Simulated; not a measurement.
## Molecular dynamics of Cs4PbBr6

The input (input.yaml):

```yaml
crystal:
  lattice:
    - [6.93365, 4.003145, 5.831067]
    - [-6.93365, 4.003145, 5.831067]
    - [0.0, -8.006289, 5.831067]
  atoms:
    - { symbol: Cs, position: [0.622, 0.878, 0.25] }
    - { symbol: Cs, position: [0.25, 0.622, 0.878] }
    - { symbol: Cs, position: [0.878, 0.25, 0.622] }
    - { symbol: Cs, position: [0.378, 0.122, 0.75] }
    - { symbol: Cs, position: [0.75, 0.378, 0.122] }
    - { symbol: Cs, position: [0.122, 0.75, 0.378] }
    - { symbol: Cs, position: [0.25, 0.25, 0.25] }
    - { symbol: Cs, position: [0.75, 0.75, 0.75] }
    - { symbol: Pb, position: [0.0, 0.0, 0.0] }
    - { symbol: Pb, position: [0.5, 0.5, 0.5] }
    - { symbol: Br, position: [0.134, 0.234, 0.929] }
    - { symbol: Br, position: [0.929, 0.134, 0.234] }
    - { symbol: Br, position: [0.234, 0.929, 0.134] }
    - { symbol: Br, position: [0.571, 0.266, 0.366] }
    - { symbol: Br, position: [0.266, 0.366, 0.571] }
    - { symbol: Br, position: [0.366, 0.571, 0.266] }
    - { symbol: Br, position: [0.866, 0.766, 0.071] }
    - { symbol: Br, position: [0.071, 0.866, 0.766] }
    - { symbol: Br, position: [0.766, 0.071, 0.866] }
    - { symbol: Br, position: [0.429, 0.734, 0.634] }
    - { symbol: Br, position: [0.734, 0.634, 0.429] }
    - { symbol: Br, position: [0.634, 0.429, 0.734] }
basis:
  ecutwfc: 200.0
kpoints:
  mp_grid: { grid: [1, 1, 1] }
hamiltonian:
  xc: pbe
scf:
  occupations: { method: fermi_dirac, width: 0.05 }
  lower_state_search: "off"
  max_iter: 77
md:
  timestep: 3
  n_steps: 200
  ensemble: nvt_nose_hoover
  temperature: 500.0
  initial_velocities: maxwell_boltzmann
  seed: 433682
  nose_hoover: { tau: 200.0, chain_length: 1 }
```

Command:

```bash
$ dft run input.yaml --threads 2 --pin off --max-ram 5120MiB --backend cpu --events-out ev --progress --plain --runs-dir out
```

It starts from an unrelaxed structure (largest force component 1.54 eV/Å).

Output, in part (step lines):

```
md step     0: t =     0.00 fs  T =   500.0 K  F+E_penalty+E_count = -102584.26012574 eV  E_kin = 1.357230 eV  conserved = -102582.90289575 eV  (8 SCF iters)
md step     1: t =     3.00 fs  T =   520.4 K  F+E_penalty+E_count = -102584.31549211 eV  E_kin = 1.412540 eV  conserved = -102582.90294843 eV  (7 SCF iters)
md step     2: t =     6.00 fs  T =   555.1 K  F+E_penalty+E_count = -102584.40998435 eV  E_kin = 1.506885 eV  conserved = -102582.90306321 eV  (7 SCF iters)
md step     3: t =     9.00 fs  T =   603.5 K  F+E_penalty+E_count = -102584.54170033 eV  E_kin = 1.638310 eV  conserved = -102582.90323713 eV  (7 SCF iters)
md step     4: t =    12.00 fs  T =   664.5 K  F+E_penalty+E_count = -102584.70777927 eV  E_kin = 1.803871 eV  conserved = -102582.90346396 eV  (6 SCF iters)
md step     5: t =    15.00 fs  T =   736.7 K  F+E_penalty+E_count = -102584.90448812 eV  E_kin = 1.999699 eV  conserved = -102582.90373656 eV  (4 SCF iters)
md step     6: t =    18.00 fs  T =   818.3 K  F+E_penalty+E_count = -102585.12734195 eV  E_kin = 2.221114 eV  conserved = -102582.90404655 eV  (3 SCF iters)
md step     7: t =    21.00 fs  T =   907.3 K  F+E_penalty+E_count = -102585.37125154 eV  E_kin = 2.462761 eV  conserved = -102582.90438210 eV  (3 SCF iters)
[... lines left out ...]
md step   199: t =   597.00 fs  T =   116.9 K  F+E_penalty+E_count = -102590.06296436 eV  E_kin = 0.317256 eV  conserved = -102582.90717962 eV  (2 SCF iters)
md step   200: t =   600.00 fs  T =   116.5 K  F+E_penalty+E_count = -102590.06490624 eV  E_kin = 0.316115 eV  conserved = -102582.90718303 eV  (6 SCF iters)
```

The steps, from the saved trajectory:

```csv
time (fs),T (K),potential energy less start (eV),conserved less start (meV/atom)
0.0,500,0.000,0.00
18.0,818,-0.867,-0.05
36.0,1385,-2.448,-0.14
54.0,1754,-3.628,-0.19
72.0,1678,-3.798,-0.18
90.0,1277,-3.180,-0.13
108.0,882,-2.515,-0.08
126.0,732,-2.438,-0.07
144.0,828,-3.040,-0.10
162.0,1005,-3.956,-0.15
180.0,1075,-4.689,-0.18
198.0,956,-4.949,-0.19
216.0,710,-4.788,-0.18
234.0,468,-4.495,-0.15
252.0,335,-4.376,-0.15
270.0,320,-4.529,-0.16
288.0,353,-4.818,-0.18
306.0,363,-5.056,-0.19
324.0,329,-5.161,-0.19
342.0,269,-5.164,-0.19
360.0,214,-5.142,-0.18
378.0,184,-5.160,-0.18
396.0,185,-5.249,-0.18
414.0,209,-5.404,-0.18
432.0,242,-5.588,-0.19
450.0,265,-5.753,-0.19
468.0,266,-5.859,-0.20
486.0,243,-5.888,-0.20
504.0,203,-5.856,-0.19
522.0,162,-5.803,-0.19
540.0,134,-5.766,-0.19
558.0,120,-5.761,-0.19
576.0,117,-5.779,-0.19
594.0,117,-5.800,-0.19
```

The run went to its last step. The conserved energy stayed within 0.2 meV per atom of its start (net change -0.19 meV per atom), so the integration is sound. The mean temperature of the second half is 57 % below the set value. A run of 0.6 ps of so small a system gives no equilibrium averages. The plane-wave cutoff is below what these datasets need, so energies and pressures aren't converged. Limits of this set-up: coarse k mesh.

Mean squared displacements from the first frame to the last, about the centre of mass: Cs 0.06 Å², Pb 0.00 Å², Br 0.75 Å².

Last frame:

```xyz
22
Lattice="6.9337 4.0031 5.8311 -6.9337 4.0031 5.8311 0.0000 -8.0063 5.8311" Properties=species:S:1:pos:R:3
Cs -1.514 4.090 10.151
Cs -2.670 -3.383 10.278
Cs 4.176 -0.686 10.252
Cs 1.574 -4.070 7.317
Cs 2.674 3.362 7.161
Cs -4.229 0.793 7.272
Cs -0.082 -0.121 4.344
Cs 0.122 0.160 13.164
Pb -0.022 -0.011 -0.014
Pb -0.026 0.002 8.722
Br -1.707 -6.212 7.572
Br 6.044 1.664 7.556
Br -4.572 4.366 7.628
Br 2.511 -0.267 6.996
Br -1.519 -2.042 7.034
Br -0.976 2.249 6.847
Br 1.653 6.108 9.900
Br -6.063 -1.651 10.082
Br 4.524 -4.418 9.849
Br -2.464 0.267 10.588
Br 1.559 1.974 10.505
Br 1.048 -2.256 10.559
```

Run time: 90 s on 2 threads of Intel(R) Xeon(R) 6975P-C (Granite Rapids) (shared host), peak memory 0.58 GiB.
